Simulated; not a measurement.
**GeH5 (doublet): correlated methods under varied settings at distance Ge1–H5 along a hydrogen transfer = 1.427 Å**

Aim: run GeH5 (doublet) at one geometry under a spread of methods and options, and see what each costs and gives.

The runs use an electronic-structure code, Gaussian basis; the settings change from run to run.

7 further runs of the same task are left out: 7 that didn't finish.

## Step 1: The geometry

The geometry derives from fragments relaxed apart (PBE0/def2-TZVP) and kept rigid, so it is no stationary point. A hydrogen atom is moved between rigid fragments. No spin-orbit coupling is included. The filled d shell of Ge may be among the frozen orbitals whatever the setting's name suggests; the logs give the count.

6 atoms, charge 0, spin multiplicity 2.

Atoms are counted from 1 here; the program's logs count them from 0.

Bond lengths: Ge1–H2 1.534 Å, Ge1–H3 1.534 Å, Ge1–H4 1.534 Å, Ge1–H5 1.427 Å. Angles: H2–Ge1–H3 109.5°, H2–Ge1–H4 109.5°, H2–Ge1–H5 109.5°, H3–Ge1–H4 109.5°, H3–Ge1–H5 109.5°, H4–Ge1–H5 109.5°.

As a file:

```xyz
6
GeH5
Ge   -0.03228    0.00000    0.00000
H    -0.54373    1.44660    0.00000
H    -0.54373   -0.72330    1.25279
H    -0.54373   -0.72330   -1.25279
H     1.39472    0.00000    0.00000
H     2.56272    0.00000    0.00000
```

## Step 2: NEVPT2(5,3)/cc-pVDZ

Contents of in.yaml:

```yaml
crystal:
  periodic: [false, false, false]
  atoms:
    - {symbol: Ge, position_ang: [-0.032279, 0.000000, 0.000000]}
    - {symbol: H, position_ang: [-0.543729, 1.446599, 0.000000]}
    - {symbol: H, position_ang: [-0.543729, -0.723300, 1.252791]}
    - {symbol: H, position_ang: [-0.543729, -0.723299, -1.252792]}
    - {symbol: H, position_ang: [1.394721, 0.000000, 0.000000]}
    - {symbol: H, position_ang: [2.562721, 0.000000, 0.000000]}
basis:
  gaussian: {orbitals: cc-pVDZ}
magnetization: {spin_polarized: false, initial_magnetization: 1}
correlation: {method: sc_nevpt2, electrons: outside_noble_gas, active_space: {window: {electrons: 5, orbitals: 3}, states: [{multiplicity: 2, weights: [1, 0.5]}], root: 0}}
scf: {lower_state_search: full}
```

Command:

```bash
$ dft run in.yaml --threads 1 --pin off --events-out ev --progress --plain --max-ram 2393MiB
```

Output:

```text
Functional definition: HF
  name "HF"
  cite "Fock, Z. Phys. 61, 126 (1930) doi:10.1007/BF01340294"
  parent pbe
  exchange = exact_x
  correlation = 0
1009 factors; integrals over basis functions are off by at most 2.3e-7 eV
mean field evaluation 1: about -56547.2104 eV, gradient 9.9e0 eV
mean field evaluation 2: about -56547.2263 eV, gradient 1.0e1 eV
mean field evaluation 4: about -56548.1997 eV, gradient 1.2e0 eV
mean field evaluation 8: about -56548.2259 eV, gradient 1.2e-4 eV
mean field evaluation 16: about -56542.3717 eV, gradient 2.6e1 eV
mean field evaluation 32: about -56548.1954 eV, gradient 7.2e-1 eV
mean field -56548.22589659 eV, -2078.1089719354 hartree, gradient 2.9e-6 eV, S^2 0.750000; 3 other end points of the search recorded, 0 dependent functions left out
reference -56548.22589659 eV, -2078.1089719354 hartree; 19, 18 occupied and 33, 34 virtual orbitals, 1009 factors
state -56548.05483832 eV, -2078.1026856601 hartree
state -56539.49270459 eV, -2077.7880330492 hartree
state -56548.05483832 eV, -2078.1026856601 hartree; corrected -56551.39590682 eV, -2078.2254676628 hartree
state -56539.49270459 eV, -2077.7880330492 hartree; corrected -56543.42395960 eV, -2077.9325040059 hartree
WARN: 1 active orbitals are nearly empty or full. The corrections depend on them more than the energy does, and are more stable in an active space without them
Total energy: -56551.39590682 eV, -2078.2254676628 hartree
```

It took 3.7 s on 1 thread of Intel Xeon Platinum 8375C at 2.90GHz, shared host; peak memory 0.28 GiB.

From the report: 2 determinants; active occupations (of the averaged states) 2.00, 1.67, 1.33. The report marks this result as in doubt.

## Step 3: MP2 on ROHF/cc-pVDZ

Changes to in.yaml since step 2:

```diff
@@ -12,3 +12,4 @@
 magnetization: {spin_polarized: false, initial_magnetization: 1}
-correlation: {method: sc_nevpt2, electrons: outside_noble_gas, active_space: {window: {electrons: 5, orbitals: 3}, states: [{multiplicity: 2, weights: [1, 0.5]}], root: 0}}
-scf: {lower_state_search: full}
+correlation: {method: mp2, electrons: outside_noble_gas}
+accuracy: high
+output: {forces: true}
```

The command is unchanged.

Output:

```text
Functional definition: HF
  name "HF"
  cite "Fock, Z. Phys. 61, 126 (1930) doi:10.1007/BF01340294"
  parent pbe
  exchange = exact_x
  correlation = 0
1142 factors; integrals over basis functions are off by at most 4.8e-9 eV
mean field evaluation 1: about -56547.2078 eV, gradient 9.9e0 eV
mean field evaluation 2: about -56547.2257 eV, gradient 1.0e1 eV
mean field evaluation 4: about -56548.1996 eV, gradient 1.2e0 eV
mean field evaluation 8: about -56548.2259 eV, gradient 1.2e-4 eV
mean field -56548.22589675 eV, -2078.1089719413 hartree, gradient 2.7e-8 eV, S^2 0.750000; 0 other end points of the search recorded, 0 dependent functions left out
mean field evaluation 16: about -56547.2416 eV, gradient 8.2e0 eV
14 core orbitals not correlated: weight in the atoms' cores, before any rotation towards them, 0.999 or more for the frozen orbitals, at most 0.001 for the correlated occupied ones
reference -56548.22589675 eV, -2078.1089719413 hartree; 5, 4 occupied and 33, 34 virtual orbitals, 1142 factors
second order -3.27405725 eV of doubles, -0.04676026 eV of singles
the calculation of the forces begins
Total energy: -56551.54671426 eV, -2078.2310097339 hartree
Atom 0 at    -0.032279     0.000000     0.000000 Å, force    -3.601897    -0.000000     0.000000 eV/Å
Atom 1 at    -0.543729     1.446599     0.000000 Å, force    -0.043805     0.077722    -0.000000 eV/Å
Atom 2 at    -0.543729    -0.723300     1.252791 Å, force    -0.043805    -0.038861     0.067309 eV/Å
Atom 3 at    -0.543729    -0.723299    -1.252792 Å, force    -0.043805    -0.038861    -0.067309 eV/Å
Atom 4 at     1.394721     0.000000     0.000000 Å, force     2.744369    -0.000000    -0.000000 eV/Å
Atom 5 at     2.562721     0.000000     0.000000 Å, force     0.988943     0.000000    -0.000000 eV/Å
Dipole moment:    -0.074672     0.000000     0.000000 e Å
```

Wall time 3.4 s (1 thread of Intel Xeon Platinum 8375C at 2.90GHz, shared host); peak memory 0.28 GiB.

## Step 4: BCCD on UHF/cc-pVDZ

Changes to in.yaml since step 3:

```diff
@@ -11,5 +11,3 @@
   gaussian: {orbitals: cc-pVDZ}
-magnetization: {spin_polarized: false, initial_magnetization: 1}
-correlation: {method: mp2, electrons: outside_noble_gas}
-accuracy: high
-output: {forces: true}
+magnetization: {spin_polarized: true, initial_magnetization: 1}
+correlation: {method: bccd, electrons: outside_noble_gas, diis_vectors: 4}
```

The command is unchanged.

Output:

```text
Functional definition: HF
  name "HF"
  cite "Fock, Z. Phys. 61, 126 (1930) doi:10.1007/BF01340294"
  parent pbe
  exchange = exact_x
  correlation = 0
541 factors; integrals over basis functions are off by at most 1.5e-3 eV
mean field evaluation 1: about -56547.2310 eV, gradient 8.2e0 eV
mean field evaluation 2: about -56547.2416 eV, gradient 8.2e0 eV
mean field evaluation 4: about -56548.2725 eV, gradient 1.2e0 eV
mean field evaluation 8: about -56548.3075 eV, gradient 9.2e-4 eV
mean field evaluation 16: about -56548.2927 eV, gradient 1.8e-1 eV
mean field -56548.30747992 eV, -2078.1119700675 hartree, gradient 3.6e-6 eV, S^2 0.759488; 0 other end points of the search recorded, 0 dependent functions left out
14 core orbitals not correlated: weight in the atoms' cores, before any rotation towards them, 0.999 or more for the frozen orbitals, at most 0.001 for the correlated occupied ones
reference -56548.30747992 eV, -2078.1119700675 hartree; 5, 4 occupied and 33, 34 virtual orbitals, 541 factors
second order -3.24828377 eV of doubles, -0.00000000 eV of singles
cycle   1  -3.88285371 eV  change   -6.3e-1 eV  update   5.7e-2
cycle   2  -4.10707745 eV  change   -2.2e-1 eV  update   2.1e-2
cycle   3  -4.11333454 eV  change   -6.3e-3 eV  update   6.9e-3
cycle   4  -4.11269607 eV  change    6.4e-4 eV  update   2.8e-3
cycle   5  -4.11250224 eV  change    1.9e-4 eV  update   1.2e-3
cycle   6  -4.11281005 eV  change   -3.1e-4 eV  update   3.4e-4
cycle   7  -4.11295867 eV  change   -1.5e-4 eV  update   1.1e-4
cycle   8  -4.11293498 eV  change    2.4e-5 eV  update   2.5e-5
cycle   9  -4.11291023 eV  change    2.5e-5 eV  update   1.0e-5
cycle  10  -4.11290078 eV  change    9.5e-6 eV  update   4.2e-6
cycle  11  -4.11289989 eV  change    8.9e-7 eV  update   1.7e-6
Total energy: -56552.42037981 eV, -2078.2631163508 hartree
```

Run time: 1.6 s. Hardware: 1 thread of Intel Xeon Platinum 8375C at 2.90GHz, shared host; peak memory 0.28 GiB.

From the report: ⟨S²⟩ of the determinant 0.759 (pure doublet: 0.75); correlation -4.1129 eV; largest double amplitude 0.04.

## Step 5: CCSDT(Q) on UHF/6-31G*

Changes to in.yaml since step 4:

```diff
@@ -10,4 +10,6 @@
 basis:
-  gaussian: {orbitals: cc-pVDZ}
+  gaussian: {orbitals: "6-31G*"}
 magnetization: {spin_polarized: true, initial_magnetization: 1}
-correlation: {method: bccd, electrons: outside_noble_gas, diis_vectors: 4}
+correlation: {method: ccsdt_q, electrons: outside_noble_gas}
+scf: {lower_state_search: off}
+output: {forces: true}
```

Launched as before.

Output:

```text
Functional definition: HF
  name "HF"
  cite "Fock, Z. Phys. 61, 126 (1930) doi:10.1007/BF01340294"
  parent pbe
  exchange = exact_x
  correlation = 0
these checks for a lower state are left out or cut short: starts, cluster_reference, orbital_swaps, neighbouring_geometries, increment
820 factors; integrals over basis functions are off by at most 2.2e-7 eV
mean field evaluation 1: about -56540.0588 eV, gradient 8.1e0 eV
mean field evaluation 2: about -56540.0789 eV, gradient 8.2e0 eV
mean field evaluation 4: about -56541.0423 eV, gradient 2.0e0 eV
mean field evaluation 8: about -56541.0876 eV, gradient 1.3e-3 eV
mean field -56541.08757982 eV, -2077.8466436327 hartree, gradient 2.4e-6 eV, S^2 0.759201; 0 other end points of the search recorded, 0 dependent functions left out
14 core orbitals not correlated: weight in the atoms' cores, before any rotation towards them, 0.999 or more for the frozen orbitals, at most 0.001 for the correlated occupied ones
reference -56541.08757982 eV, -2077.8466436327 hartree; 5, 4 occupied and 26, 27 virtual orbitals, 820 factors
second order -2.35297355 eV of doubles, -0.00000000 eV of singles
cycle   1  -2.84122436 eV  change   -4.9e-1 eV  update   6.1e-2
cycle   2  -3.12870342 eV  change   -2.9e-1 eV  update   2.7e-2
cycle   3  -3.15172922 eV  change   -2.3e-2 eV  update   8.0e-3
cycle   4  -3.15386448 eV  change   -2.1e-3 eV  update   3.5e-3
cycle   5  -3.15376732 eV  change    9.7e-5 eV  update   1.6e-3
cycle   6  -3.15399215 eV  change   -2.2e-4 eV  update   5.7e-4
cycle   7  -3.15447114 eV  change   -4.8e-4 eV  update   1.8e-4
cycle   8  -3.15448481 eV  change   -1.4e-5 eV  update   5.3e-5
cycle   9  -3.15444245 eV  change    4.2e-5 eV  update   2.3e-5
cycle  10  -3.15444398 eV  change   -1.5e-6 eV  update   1.0e-5
cycle  11  -3.15444728 eV  change   -3.3e-6 eV  update   4.5e-6
cycle  12  -3.15444775 eV  change   -4.7e-7 eV  update   1.6e-6
cycle  13  -3.15444732 eV  change    4.3e-7 eV  update   8.1e-7
cycle  14  -3.15444604 eV  change    1.3e-6 eV  update   3.8e-7
cycle  15  -3.15444602 eV  change    2.6e-8 eV  update   1.3e-7
perturbative correction -0.00137498 eV, -0.0000505295 hartree
the calculation of the forces begins
Total energy: -56544.24340081 eV, -2077.9626179152 hartree
Atom 0 at    -0.032279     0.000000     0.000000 Å, force    -3.569224    -0.000000    -0.000000 eV/Å
Atom 1 at    -0.543729     1.446599     0.000000 Å, force    -0.151789     0.371162     0.000000 eV/Å
Atom 2 at    -0.543729    -0.723300     1.252791 Å, force    -0.151789    -0.185581     0.321436 eV/Å
Atom 3 at    -0.543729    -0.723299    -1.252792 Å, force    -0.151789    -0.185581    -0.321436 eV/Å
Atom 4 at     1.394721     0.000000     0.000000 Å, force     2.889456     0.000000     0.000000 eV/Å
Atom 5 at     2.562721     0.000000     0.000000 Å, force     1.135133    -0.000000     0.000000 eV/Å
Dipole moment:    -0.059367     0.000000    -0.000000 e Å
Checks for a lower state left out: starts, cluster_reference, orbital_swaps, neighbouring_geometries, increment
```

Wall time 57 s (1 thread of Intel Xeon Platinum 8375C at 2.90GHz, shared host); peak memory 0.86 GiB.

From the report: ⟨S²⟩ of the determinant 0.759 (pure doublet: 0.75); correlation -3.1558 eV; T1 0.015; largest double amplitude 0.04.

## Step 6: The runs in one table

Where basis and cores are those of an earlier UCCSDT(Q)/cc-pVDZ run (-56552.5151 eV), and the state is the same kind, the miss against it is given. † marks a result that the program doubts.

```csv
level,correlated,functions,energy (eV),from UCCSDT(Q) (meV),time
"NEVPT2(5,3)/cc-pVDZ (lowest root of an average) †",outside noble gas,52,-56551.3959,,3.7 s
MP2 on ROHF/cc-pVDZ,outside noble gas,52,-56551.5467,968.4,3.4 s
BCCD on UHF/cc-pVDZ,outside noble gas,52,-56552.4204,94.8,1.6 s
CCSDT(Q) on UHF/6-31G*,outside noble gas,45,-56544.2434,,57 s
```

## Step 7: What came out

| quantity | value |
| --- | --- |
| runs | 4 |
| quickest | BCCD on UHF/cc-pVDZ, 1.6 s |
| slowest | CCSDT(Q) on UHF/6-31G*, 57 s |

What this shows: Total energies in different bases, with other cores or another treatment of relativity can't be set against each other. CCSDT(Q) on UHF/6-31G* took 36 times as long as BCCD on UHF/cc-pVDZ; the jobs differ in more than the method. Among the correlated runs with a miss given, it spans +95 to +968 meV.
